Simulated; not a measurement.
# C3H10OS3Zr: a spread of methods and bases, part 2 of 2

Gaussian basis; the settings change from run to run. Earlier steps stand in the parts before.

**9. CCSD/STO-3G**

Options: atoms shaken by 0.03 Å, 2 DIIS vectors.

Contents of in.yaml:

```yaml
crystal:
  periodic: [false, false, false]
  atoms:
    - {symbol: C, position_ang: [-1.410922, -2.408737, -1.741339]}
    - {symbol: S, position_ang: [0.384700, -1.798805, -1.653148]}
    - {symbol: Zr, position_ang: [-0.026540, 0.366327, -0.489495]}
    - {symbol: O, position_ang: [-1.582225, 1.207036, -1.072400]}
    - {symbol: S, position_ang: [1.806128, 1.858047, -0.589938]}
    - {symbol: C, position_ang: [2.878140, 0.435468, -0.148107]}
    - {symbol: S, position_ang: [-0.368670, -0.301810, 1.833495]}
    - {symbol: C, position_ang: [-0.746444, 1.347257, 2.460573]}
    - {symbol: H, position_ang: [-1.711622, -2.405018, -2.740086]}
    - {symbol: H, position_ang: [-2.003084, -1.763780, -1.068733]}
    - {symbol: H, position_ang: [-1.406512, -3.368572, -1.264273]}
    - {symbol: H, position_ang: [-2.438551, 1.559675, -1.467495]}
    - {symbol: H, position_ang: [3.349263, 0.582186, 0.850711]}
    - {symbol: H, position_ang: [3.596927, 0.258350, -0.869781]}
    - {symbol: H, position_ang: [2.254980, -0.554789, -0.029394]}
    - {symbol: H, position_ang: [0.075181, 2.026589, 2.445637]}
    - {symbol: H, position_ang: [-1.010172, 1.257822, 3.561651]}
    - {symbol: H, position_ang: [-1.639434, 1.823742, 1.970261]}
basis:
  gaussian: {orbitals: STO-3G}
hamiltonian: {xc: {name: HF}}
correlation: {method: ccsd, diis_vectors: 2}
```

Command:

```bash
$ dft run in.yaml --threads 4 --pin off --events-out ev --progress --plain --max-ram 66560MiB --backend cpu
```

Log, shortened:

```text
Functional definition: HF
  name "HF"
  cite "Fock, Z. Phys. 61, 126 (1930) doi:10.1007/BF01340294"
  parent pbe
[...]
1058 factors; integrals over basis functions are off by at most 4.1e-5 eV
[...]
mean field -132653.69224503 eV, -4874.9332741027 hartree, gradient 1.4e-6 eV, S^2 0.000000; 0 other end points of the search recorded, 0 dependent functions left out
33 core orbitals not correlated: weight in the atoms' cores, before any rotation towards them, 0.999 or more for the frozen orbitals, at most 0.000 for the correlated occupied ones
reference -132653.69224503 eV, -4874.9332741027 hartree; 29, 29 occupied and 22, 22 virtual orbitals, 1058 factors
second order -10.89661069 eV of doubles, -0.00000000 eV of singles
cycle   1  -12.00063911 eV  change    -1.1e0 eV  update   1.8e-1
[...]
cycle  11  -13.11932683 eV  change    5.2e-5 eV  update   4.3e-5
Total energy: -132666.81157185 eV, -4875.4154004710 hartree
```

It took 2.1 s on 4 threads of AMD EPYC 7R13, shared host.

T1 0.018.

**10. r2SCAN50/cc-pVTZ-DK**

Options: atoms shaken by 0.08 Å, a grid of angular degree 11, D3(BJ) with three-body dispersion, the search for lower states set to off.

Contents of in.yaml:

```yaml
crystal:
  periodic: [false, false, false]
  atoms:
    - {symbol: C, position_ang: [-1.439561, -2.353795, -1.739802]}
    - {symbol: S, position_ang: [0.441054, -1.958731, -1.700418]}
    - {symbol: Zr, position_ang: [-0.096277, 0.282563, -0.488042]}
    - {symbol: O, position_ang: [-1.590035, 1.021838, -1.024856]}
    - {symbol: S, position_ang: [1.706717, 1.931583, -0.452836]}
    - {symbol: C, position_ang: [2.766470, 0.383160, 0.048833]}
    - {symbol: S, position_ang: [-0.271835, -0.306861, 1.805836]}
    - {symbol: C, position_ang: [-0.826930, 1.251776, 2.504899]}
    - {symbol: H, position_ang: [-1.664504, -2.530516, -2.655100]}
    - {symbol: H, position_ang: [-2.026008, -1.797766, -1.086220]}
    - {symbol: H, position_ang: [-1.323495, -3.294812, -1.171670]}
    - {symbol: H, position_ang: [-2.464838, 1.749217, -1.509321]}
    - {symbol: H, position_ang: [3.289669, 0.648415, 0.796088]}
    - {symbol: H, position_ang: [3.550138, 0.125334, -0.872953]}
    - {symbol: H, position_ang: [2.249928, -0.555086, -0.034504]}
    - {symbol: H, position_ang: [-0.078827, 2.082466, 2.302983]}
    - {symbol: H, position_ang: [-1.056405, 1.141717, 3.505596]}
    - {symbol: H, position_ang: [-1.547340, 1.974375, 2.083235]}
basis:
  gaussian: {orbitals: cc-pVTZ-DK, final_grid: {core_spheres: 5, valence_spheres: 4, degree: 11}}
hamiltonian: {xc: {name: r2SCAN50}, dispersion: d3bjatm}
scf: {lower_state_search: off}
output: {forces: true}
```

Command:

```bash
$ dft run in.yaml --threads 4 --pin off --events-out ev --progress --plain --max-ram 66560MiB --backend cuda --devices 0, --max-vram 37GiB
```

Log, shortened:

```text
Functional definition: r2SCAN50
  name "r2SCAN50"
  cite "Bursch, Neugebauer, Ehlert & Grimme, J. Chem. Phys. 156, 134105 (2022) doi:10.1063/5.0086040"
  cite "Furness, Kaplan, Ning, Perdew & Sun, J. Phys. Chem. Lett. 11, 8208 (2020) doi:10.1021/acs.jpclett.0c02405"
  cite "Furness, Kaplan, Ning, Perdew & Sun, J. Phys. Chem. Lett. 11, 9248 (2020) doi:10.1021/acs.jpclett.0c03077"
  parent r2scan
[...]
3134 factors; their error is unknown
[...]
mean field -135831.09522826 eV, -4991.7006800155 hartree, gradient 4.4e-6 eV, S^2 0.000000; 0 other end points of the search recorded, 0 dependent functions left out
[...]
reference -135831.09524154 eV, -4991.7006805035 hartree; 62, 62 occupied and 377, 377 virtual orbitals, 3134 factors
Total energy: -135831.35753875 eV, -4991.7103197480 hartree
Relativity: scalar
[...]
Atom 10 at    -1.323495    -3.294812    -1.171670 Å, force    -0.661623     0.316950    -0.753063 eV/Å
Atom 11 at    -2.464838     1.749217    -1.509321 Å, force     4.804949    -4.090456     2.711231 eV/Å
Atom 12 at     3.289669     0.648415     0.796088 Å, force     3.078976     1.137247     5.721946 eV/Å
Atom 13 at     3.550138     0.125334    -0.872953 Å, force    -1.992557     1.332875     2.413944 eV/Å
Atom 14 at     2.249928    -0.555086    -0.034504 Å, force    -0.528696    -0.206788     1.120022 eV/Å
Atom 15 at    -0.078827     2.082466     2.302983 Å, force     0.295782    -1.623036     1.196650 eV/Å
Atom 16 at    -1.056405     1.141717     3.505596 Å, force    -0.045945    -0.161607     1.803247 eV/Å
Atom 17 at    -1.547340     1.974375     2.083235 Å, force    -1.167666    -1.839228    -0.467169 eV/Å
Dipole moment:    -0.774855     0.474340    -0.146477 e Å
Checks for a lower state left out: stability, starts, cluster_reference, orbital_swaps, neighbouring_geometries, increment
```

Run time: 6 s. Hardware: 1 × H100 (card shared with other runs) with 4 threads of AMD EPYC 7R13, shared host; peak host memory 1.2 GiB.

Largest force 11.663 eV/Å, dipole 4.42 D.

**11. The runs in one table**

```
              level  charge  multiplicity              geometry  functions  energy (eV)   time
      RPA/def2-SVPD       0             1  shaken, point charge        278   -39049.389  7.5 s
   SPW92/cc-pVTZ-DK       1             2                shaken        439  -135554.139   26 s
   BHLYP/cc-pVTZ-DK       0             1               relaxed        439  -135840.232    6 s
   wB97X-V/def2-SVP       0             3               relaxed        191   -39087.645   60 s
  wB97X-V/def2-TZVP      -1             2               relaxed        335   -39109.402   15 s
BCCD(T)/def2-mTZVPP       0             1               relaxed        245   -39049.001   15 s
   SPW92/def2-TZVPD       0             1  shaken, point charge        419   -38951.654  4.6 s
        CCSD/STO-3G       0             1                shaken         84  -132666.812  2.1 s
r2SCAN50/cc-pVTZ-DK       0             1                shaken        439  -135831.358    6 s
```

**12. Outcome**

The summary covers parts 1 to 2.

```
                                         quantity                   value
                                             runs                       9
                                         quickest      CCSD/STO-3G, 2.1 s
                                          slowest  wB97X-V/def2-SVP, 60 s
spread of total energies, same state and geometry              96791.2 eV
```

**Reading.** wB97X-V/def2-SVP took 29 times as long as CCSD/STO-3G. The jobs differ in tasks and options as well as level. The totals spread over 96791 eV; they can't be compared across methods or bases. Some of these runs are scalar-relativistic and others not, which shifts the totals of all-electron atoms past neon by several eV an atom and more; core potentials, where a basis has them, take the core out of the total altogether. At the PBE0-D4/def2-TZVP geometry and in the same state, the sound runs without point charges leave forces up to 0.55 eV/Å (BHLYP/cc-pVTZ-DK), against 11.7 eV/Å where the atoms were moved.
